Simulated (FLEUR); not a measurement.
# AgRh (P-6m2) in FLEUR: notebook

The runs below take AgRh through band structure, equation of state, with LDA.

All numbers are computed with FLEUR MaX-R8.1 (later development tree); they aren't measurements. Logs are shortened: lines on timing, memory, paths and dates and some standing lists are left out, and cuts for length are marked.

## (1) The structure

It takes space group P-6m2 (No. 187, hexagonal). Conventional cell: a = 2.778 Å, b = 2.778 Å, c = 4.809 Å, α = 90.00°, β = 90.00°, γ = 120.00°. Ag (site symmetry -6m2) has 6 Ag at 2.78 Å and 6 Rh at 2.89 Å as nearest neighbours. Rh (site symmetry -6m2) has 6 Rh at 2.78 Å and 6 Ag at 2.89 Å as nearest neighbours.

The cell comes from a database or a generator and needn't be the stable form of this composition.

## (2) Band structure, LDA

Input file inp.xml:

```xml
<?xml version="1.0" encoding="UTF-8" standalone="no"?>
<fleurInput fleurInputVersion="0.39">
   <comment>
      AgRh                                                                                                
   </comment>
   <calculationSetup>
      <cutoffs Kmax="4.1" Gmax="12.7" GmaxXC="12.7" numbands="0"/>
      <scfLoop itmax="60" minDistance="0.00001" maxIterBroyd="15" imix="Anderson" alpha="0.05" precondParam="0.0" spinf="2.0" sdNocoIR="T"/>
      <coreElectrons ctail="T" frcor="F" kcrel="0" coretail_lmax="0"/>
      <xcFunctional name="vwn" relativisticCorrections="F"/>
      <magnetism jspins="1"/>
      <soc l_soc="F" theta="0.0" phi="0.0" spav="F"/>
      <expertModes spex="0" secvar="F"/>
      <geometryOptimization l_f="F" forcealpha="1.0" forcemix="BFGS" epsdisp="0.00001" epsforce="0.00001"/>
      <ldaU l_linMix="F" mixParam="0.05" spinf="1.0"/>
   </calculationSetup>
   <cell>
      <bzIntegration valenceElectrons="36.0" mode="hist" fermiSmearingEnergy="0.00183747">
         <kPointListSelection listName="default-1"/>
         <!-- k-points included here -->
         <xi:include xmlns:xi="http://www.w3.org/2001/XInclude" href="kpts.xml"> </xi:include>
      </bzIntegration>
      <!-- symmetry operations included here -->
      <xi:include xmlns:xi="http://www.w3.org/2001/XInclude" href="sym.xml"> </xi:include>
      <bulkLattice scale="1.0">
         <bravaisMatrix>
[... 31 lines left out ...]
         </electronConfig>
         <energyParameters s="5" p="5" d="4" f="4"/>
         <lo type="SCLO" l="0" n="4" eDeriv="0"/>
         <lo type="SCLO" l="1" n="4" eDeriv="0"/>
         <lo type="SCLO" l="1" n="4" eDeriv="1"/>
         <lo type="SCLO" l="2" n="4" eDeriv="2"/>
         <lo type="SCLO" l="3" n="4" eDeriv="2"/>
      </species>
   </atomSpecies>
   <atomGroups>
      <atomGroup species="Silver (Ag)">
         <relPos label="                   1">.0000000000 .0000000000 1.000/2.000</relPos>
         <force calculate="T" relaxXYZ="TTT"/>
      </atomGroup>
      <atomGroup species="Rhodium (Rh)">
         <relPos label="                   2">-1.000/3.000 1.000/3.000 .0000000000</relPos>
         <force calculate="T" relaxXYZ="TTT"/>
      </atomGroup>
   </atomGroups>
   <output dos="F" band="F" slice="F">
      <checks vchk="F" cdinf="F"/>
      <bandDOS minEnergy="-.5*Htr" maxEnergy="0.5*Htr" sigma="0.015" storeEVData="T"/>
      <vacuumDOS vacdos="F" integ="F" star="F" nstars="0" locx1="0.0" locy1="0.0" locx2="0.0" locy2="0.0" nstm="0" tworkf="0.0"/>
      <unfoldingBand unfoldBand="F" supercellX="1" supercellY="1" supercellZ="1"/>
      <plotting iplot="0" polar="F">
         <plot TwoD="T" vec1="  1.0  0.0  0.0" vec2="  0.0  1.0  0.0" vec3="  0.0  0.0  1.0" zero="  0.0  0.0  0.0" file="plot"/>
      </plotting>
      <chargeDensitySlicing numkpt="0" minEigenval="0.0" maxEigenval="0.0" nnne="0" pallst="F"/>
      <specialOutput eonly="F"/>
      <moessbauerParams electricFieldGradient="T" isomerShift="T" coreHyperfine="T" valenceHyperfine="T"/>
      <magneticCircularDichroism mcd="F" energyLo="-10.0" energyUp="0.0"/>
   </output>
  <!-- We include the file relax.xml here to enable relaxations (see documentation) -->
  <xi:include xmlns:xi="http://www.w3.org/2001/XInclude" href="relax.xml"> <xi:fallback/> </xi:include>
</fleurInput>
```

Input file crystal.txt:

```
AgRh
&input cartesian=F /
2.7775881998  0.0000000000  0.0000000000
-1.3887940999  2.4054619423  0.0000000000
0.0000000000  0.0000000000  4.8086020000
1.8897261246
1.0 1.0 1.0

2
47 0.0000000000  0.0000000000  0.5000000000
45 0.6666666667  0.3333333333  0.0000000000

&kpt div1=11 div2=11 div3=6 gamma=T /
```

Input file inp.xml (bands):

```
<?xml version="1.0" encoding="UTF-8" standalone="no"?>
<fleurInput fleurInputVersion="0.39">
   <comment>
      AgRh                                                                                                
   </comment>
   <calculationSetup>
      <cutoffs Kmax="4.1" Gmax="12.7" GmaxXC="12.7" numbands="0"/>
      <scfLoop itmax="60" minDistance="0.00001" maxIterBroyd="15" imix="Anderson" alpha="0.05" precondParam="0.0" spinf="2.0" sdNocoIR="T"/>
      <coreElectrons ctail="T" frcor="F" kcrel="0" coretail_lmax="0"/>
      <xcFunctional name="vwn" relativisticCorrections="F"/>
      <magnetism jspins="1"/>
      <soc l_soc="F" theta="0.0" phi="0.0" spav="F"/>
      <expertModes spex="0" secvar="F"/>
      <geometryOptimization l_f="F" forcealpha="1.0" forcemix="BFGS" epsdisp="0.00001" epsforce="0.00001"/>
      <ldaU l_linMix="F" mixParam="0.05" spinf="1.0"/>
   </calculationSetup>
   <cell>
      <bzIntegration valenceElectrons="36.0" mode="hist" fermiSmearingEnergy="0.00183747">
         <kPointListSelection listName="path-1"/>
         <!-- k-points included here -->
         <xi:include xmlns:xi="http://www.w3.org/2001/XInclude" href="kpts.xml"> </xi:include>
      </bzIntegration>
      <!-- symmetry operations included here -->
      <xi:include xmlns:xi="http://www.w3.org/2001/XInclude" href="sym.xml"> </xi:include>
      <bulkLattice scale="1.0">
         <bravaisMatrix>
[... 32 lines left out ...]
         <energyParameters s="5" p="5" d="4" f="4"/>
         <lo type="SCLO" l="0" n="4" eDeriv="0"/>
         <lo type="SCLO" l="1" n="4" eDeriv="0"/>
         <lo type="SCLO" l="1" n="4" eDeriv="1"/>
         <lo type="SCLO" l="2" n="4" eDeriv="2"/>
         <lo type="SCLO" l="3" n="4" eDeriv="2"/>
      </species>
   </atomSpecies>
   <atomGroups>
      <atomGroup species="Silver (Ag)">
         <relPos label="                   1">.0000000000 .0000000000 1.000/2.000</relPos>
         <force calculate="T" relaxXYZ="TTT"/>
      </atomGroup>
      <atomGroup species="Rhodium (Rh)">
         <relPos label="                   2">-1.000/3.000 1.000/3.000 .0000000000</relPos>
         <force calculate="T" relaxXYZ="TTT"/>
      </atomGroup>
   </atomGroups>
   <output dos="F" band="T" slice="F">
      <checks vchk="F" cdinf="F"/>
      <bandDOS minEnergy="-.5*Htr" maxEnergy="0.5*Htr" sigma="0.015" storeEVData="T"/>
      <vacuumDOS vacdos="F" integ="F" star="F" nstars="0" locx1="0.0" locy1="0.0" locx2="0.0" locy2="0.0" nstm="0" tworkf="0.0"/>
      <unfoldingBand unfoldBand="F" supercellX="1" supercellY="1" supercellZ="1"/>
      <plotting iplot="0" polar="F">
         <plot TwoD="T" vec1="  1.0  0.0  0.0" vec2="  0.0  1.0  0.0" vec3="  0.0  0.0  1.0" zero="  0.0  0.0  0.0" file="plot"/>
      </plotting>
      <chargeDensitySlicing numkpt="0" minEigenval="0.0" maxEigenval="0.0" nnne="0" pallst="F"/>
      <specialOutput eonly="F"/>
      <moessbauerParams electricFieldGradient="T" isomerShift="T" coreHyperfine="T" valenceHyperfine="T"/>
      <magneticCircularDichroism mcd="F" energyLo="-10.0" energyUp="0.0"/>
   </output>
  <!-- We include the file relax.xml here to enable relaxations (see documentation) -->
  <xi:include xmlns:xi="http://www.w3.org/2001/XInclude" href="relax.xml"> <xi:fallback/> </xi:include>
</fleurInput>
```

Potentials or basis: all-electron, FLAPW.

Launch:

```console
$ inpgen -f crystal.txt -profile fastHighL
$ # inp.xml edited to the form shown
$ fleur_MPI
$ fleur_MPI   # second run, on inp.xml (bands)
```

Log:

```text
Welcome to FLEUR        (www.flapw.de)
      MaX-Release 8.1          (www.max-centre.eu)

 ========== k-point set info ==========
 Selected k-point list: default-1
 k-point list type: mesh
 11 x 11 x 6
 Number of k points: 64

 ------------Calculation Setup---------------------------
 Number of MPI-tasks      :            1
 Number of PE/node        :            1
 Number of OMP-threads    :            1
 Most efficient MPI parallelization for:
           1           2           4           8          16          32          64
 Additional eigenvalue parallelization possible
 Number of basis functions:          338
 Approximate size of matrices (H+S) per k-point:         0.003 GB
 --------------------------------------------------------
 Iteration:     1   Distance:      14.67855369 me/bohr^3
 Iteration:     2   Distance:      12.28540891 me/bohr^3
 Iteration:     3   Distance:       6.01721850 me/bohr^3
 Iteration:     4   Distance:       4.22203098 me/bohr^3
 Iteration:     5   Distance:       4.57070503 me/bohr^3
 Iteration:     6   Distance:       0.81118612 me/bohr^3
 Iteration:     7   Distance:       1.35722520 me/bohr^3
 Iteration:     8   Distance:       0.19599822 me/bohr^3
 Iteration:     9   Distance:       0.17790936 me/bohr^3
 Iteration:    10   Distance:       0.05641849 me/bohr^3
 Iteration:    11   Distance:       0.02600294 me/bohr^3
 Iteration:    12   Distance:       0.00670366 me/bohr^3
 Iteration:    13   Distance:       0.00124842 me/bohr^3
 Iteration:    14   Distance:       0.00054160 me/bohr^3
 Iteration:    15   Distance:       0.00009645 me/bohr^3
 Iteration:    16   Distance:       0.00007346 me/bohr^3
 Iteration:    17   Distance:       0.00003427 me/bohr^3
 Iteration:    18   Distance:       0.00000939 me/bohr^3

 ********************************************************************
 Run finished successfully
 Stop message:
   all done
 ********************************************************************
```

Run time: 2.8 min. Hardware: 1 thread of Intel Xeon at 2.50GHz (Skylake/Cascade Lake), shared host; peak memory 0.07 GiB.

Results:

| Quantity | Value |
| --- | --- |
| Free energy | -274648.9870 eV |
| Band gap along the path | none (metal or under the smearing width) |
| Valence electrons inside the program's atomic spheres | Ag 17.63; Rh 15.45 (radii Ag 2.43, Rh 2.43 bohr) |

Levels at the corners of the path, in eV from the Fermi level:
| point | band 15 | band 16 | band 17 | band 18 | band 19 | band 20 | band 21 | band 22 |
| --- | --- | --- | --- | --- | --- | --- | --- | --- |
| Γ | -3.02 | -1.79 | -1.79 | 0.14 | 0.14 | 0.14 | 5.27 | 16.54 |
| M | -2.10 | -1.62 | -0.08 | 1.13 | 1.85 | 3.96 | 8.31 | 8.61 |
| K | -1.85 | -1.29 | -0.91 | -0.53 | 5.22 | 5.32 | 5.58 | 11.35 |
| Γ | -3.02 | -1.79 | -1.79 | 0.14 | 0.14 | 0.14 | 5.27 | 16.54 |
| A | -3.11 | -2.48 | -1.59 | -1.59 | 0.10 | 0.10 | 11.51 | 12.45 |
| L | -1.70 | -0.58 | -0.17 | 1.14 | 1.67 | 2.46 | 6.40 | 7.85 |
| H | -1.96 | -1.72 | -1.14 | 0.03 | 5.45 | 6.93 | 7.20 | 7.76 |
| A | -3.11 | -2.48 | -1.59 | -1.59 | 0.10 | 0.10 | 11.51 | 12.45 |
| L | -1.70 | -0.58 | -0.17 | 1.14 | 1.67 | 2.46 | 6.40 | 7.85 |
| M | -2.10 | -1.62 | -0.08 | 1.13 | 1.85 | 3.96 | 8.31 | 8.61 |
| K | -1.85 | -1.29 | -0.91 | -0.53 | 5.22 | 5.32 | 5.58 | 11.35 |
| H | -1.96 | -1.72 | -1.14 | 0.03 | 5.45 | 6.93 | 7.20 | 7.76 |

Core levels (eV from the Fermi level):
| atom | levels |
| --- | --- |
| 1 Ag | 1s1/2 -25280.7, 2s1/2 -3719.2, 2p1/2 -3458.1, 2p3/2 -3283.0, 3s1/2 -678.5, 3p1/2 -574.5, 3p3/2 -543.5, 3d3/2 -358.7, 3d5/2 -352.5 |
| 2 Rh | 1s1/2 -22992.1, 2s1/2 -3329.6, 2p1/2 -3084.4, 2p3/2 -2940.1, 3s1/2 -590.7, 3p1/2 -494.7, 3p3/2 -469.8, 3d3/2 -299.1, 3d5/2 -294.2 |

## (3) Equation of state, LDA, 15.10 Å³/atom (volume scaled by 0.94)

Changes to inp.xml since step 2:

```diff
@@ -6,3 +6,3 @@
    <calculationSetup>
-      <cutoffs Kmax="4.1" Gmax="12.7" GmaxXC="12.7" numbands="0"/>
+      <cutoffs Kmax="4.15" Gmax="12.9" GmaxXC="12.9" numbands="0"/>
       <scfLoop itmax="60" minDistance="0.00001" maxIterBroyd="15" imix="Anderson" alpha="0.05" precondParam="0.0" spinf="2.0" sdNocoIR="T"/>
@@ -24,3 +24,3 @@
       <xi:include xmlns:xi="http://www.w3.org/2001/XInclude" href="sym.xml"> </xi:include>
-      <bulkLattice scale="1.0">
+      <bulkLattice scale="0.9795861087">
          <bravaisMatrix>
@@ -34,3 +34,3 @@
       <species name="Silver (Ag)" element="Ag" atomicNumber="47">
-         <mtSphere radius="2.43" gridPoints="803" logIncrement="0.016"/>
+         <mtSphere radius="2.36" gridPoints="803" logIncrement="0.016"/>
          <atomicCutoffs lmax="10" lnonsphr="10"/>
@@ -49,3 +49,3 @@
       <species name="Rhodium (Rh)" element="Rh" atomicNumber="45">
-         <mtSphere radius="2.43" gridPoints="803" logIncrement="0.016"/>
+         <mtSphere radius="2.36" gridPoints="803" logIncrement="0.016"/>
          <atomicCutoffs lmax="10" lnonsphr="10"/>
```

Potentials or basis: all-electron, FLAPW.

Launch:

```console
$ inpgen -f crystal.txt -profile fastHighL
$ # inp.xml edited to the form shown
$ fleur_MPI
```

It took 2.8 min on 1 thread of Intel Xeon at 2.50GHz (Skylake/Cascade Lake), shared host; peak memory 0.09 GiB.

It converged, with:

- Free energy: -274649.1186 eV
- Band gap on the k mesh: none (metal or under the smearing width)
- Valence electrons inside the program's atomic spheres: Ag 17.50; Rh 15.31 (radii Ag 2.36, Rh 2.36 bohr)

## (4) Equation of state, LDA, 15.42 Å³/atom (volume scaled by 0.96)

Changes to inp.xml since step 3:

```diff
@@ -24,3 +24,3 @@
       <xi:include xmlns:xi="http://www.w3.org/2001/XInclude" href="sym.xml"> </xi:include>
-      <bulkLattice scale="0.9795861087">
+      <bulkLattice scale="0.9864848297">
          <bravaisMatrix>
```

Launch:

```console
$ inpgen -f crystal.txt -profile fastHighL
$ # inp.xml edited to the form shown
$ fleur_MPI
```

Run time: 3.1 min. Hardware: 1 thread of Intel Xeon at 2.50GHz (Skylake/Cascade Lake), shared host; peak memory 0.09 GiB.

It converged, with:

* Free energy: -274649.0852 eV
* Band gap on the k mesh: none (metal or under the smearing width)
* Valence electrons inside the program's atomic spheres: Ag 17.47; Rh 15.28 (radii Ag 2.36, Rh 2.36 bohr)

## (5) Equation of state, LDA, 16.06 Å³/atom

Changes to inp.xml since step 4:

```diff
@@ -24,3 +24,3 @@
       <xi:include xmlns:xi="http://www.w3.org/2001/XInclude" href="sym.xml"> </xi:include>
-      <bulkLattice scale="0.9864848297">
+      <bulkLattice scale="1.0000000000">
          <bravaisMatrix>
```

Launch:

```console
$ inpgen -f crystal.txt -profile fastHighL
$ # inp.xml edited to the form shown
$ fleur_MPI
```

Run time: 2.6 min. Hardware: 1 thread of Intel Xeon at 2.50GHz (Skylake/Cascade Lake), shared host; peak memory 0.09 GiB.

Results (log left out):

* Free energy: -274648.9804 eV
* Band gap on the k mesh: none (metal or under the smearing width)
* Valence electrons inside the program's atomic spheres: Ag 17.43; Rh 15.23 (radii Ag 2.36, Rh 2.36 bohr)

## (6) Equation of state, LDA, 16.71 Å³/atom (volume scaled by 1.04)

Changes to inp.xml since step 5:

```diff
@@ -24,3 +24,3 @@
       <xi:include xmlns:xi="http://www.w3.org/2001/XInclude" href="sym.xml"> </xi:include>
-      <bulkLattice scale="1.0000000000">
+      <bulkLattice scale="1.0131594038">
          <bravaisMatrix>
```

Potentials or basis: all-electron, FLAPW.

Launch:

```console
$ inpgen -f crystal.txt -profile fastHighL
$ # inp.xml edited to the form shown
$ fleur_MPI
```

Wall time 2.8 min (1 thread of Intel Xeon at 2.50GHz (Skylake/Cascade Lake), shared host); peak memory 0.09 GiB.

The run converged. Its results:

```yaml
Free_energy: -274648.8364 eV
Band_gap_on_the_k_mesh: none (metal or under the smearing width)
Valence_electrons_inside_the_program's_atomic_spheres: Ag 17.40; Rh 15.19 (radii Ag 2.36, Rh 2.36 bohr)
```

## (7) Equation of state, LDA, 17.03 Å³/atom (volume scaled by 1.06)

Changes to inp.xml since step 6:

```diff
@@ -24,3 +24,3 @@
       <xi:include xmlns:xi="http://www.w3.org/2001/XInclude" href="sym.xml"> </xi:include>
-      <bulkLattice scale="1.0131594038">
+      <bulkLattice scale="1.0196128224">
          <bravaisMatrix>
```

Launch:

```console
$ inpgen -f crystal.txt -profile fastHighL
$ # inp.xml edited to the form shown
$ fleur_MPI
```

Run time: 2.9 min. Hardware: 1 thread of Intel Xeon at 2.50GHz (Skylake/Cascade Lake), shared host; peak memory 0.09 GiB.

It converged, with:

```
Free energy                                           : -274648.7530 eV
Band gap on the k mesh                                : none (metal or under the smearing width)
Valence electrons inside the program's atomic spheres : Ag 17.39; Rh 15.18 (radii Ag 2.36, Rh 2.36 bohr)
```

## (8) Equation of state, LDA

Potentials or basis: all-electron, FLAPW.

No new run: the results of the series are fitted here.

Results:

- Equilibrium volume: 14.61 Å³/atom (rough: see the caveat)
- Bulk modulus at fixed shape and positions: 216 GPa (rough)

Energy against volume, from the lowest point:
```
volume (Å³/atom)  energy (meV/atom)
          15.100               0.00
          15.421              16.73
          16.064              69.12
          16.707             141.12
          17.028             182.84
```

Caveat: the minimum lies near or beyond the end of the volumes run; the cell was scaled at fixed shape and fractional positions, which overstates the stiffness of a crystal with free parameters, most of all of layers and chains.
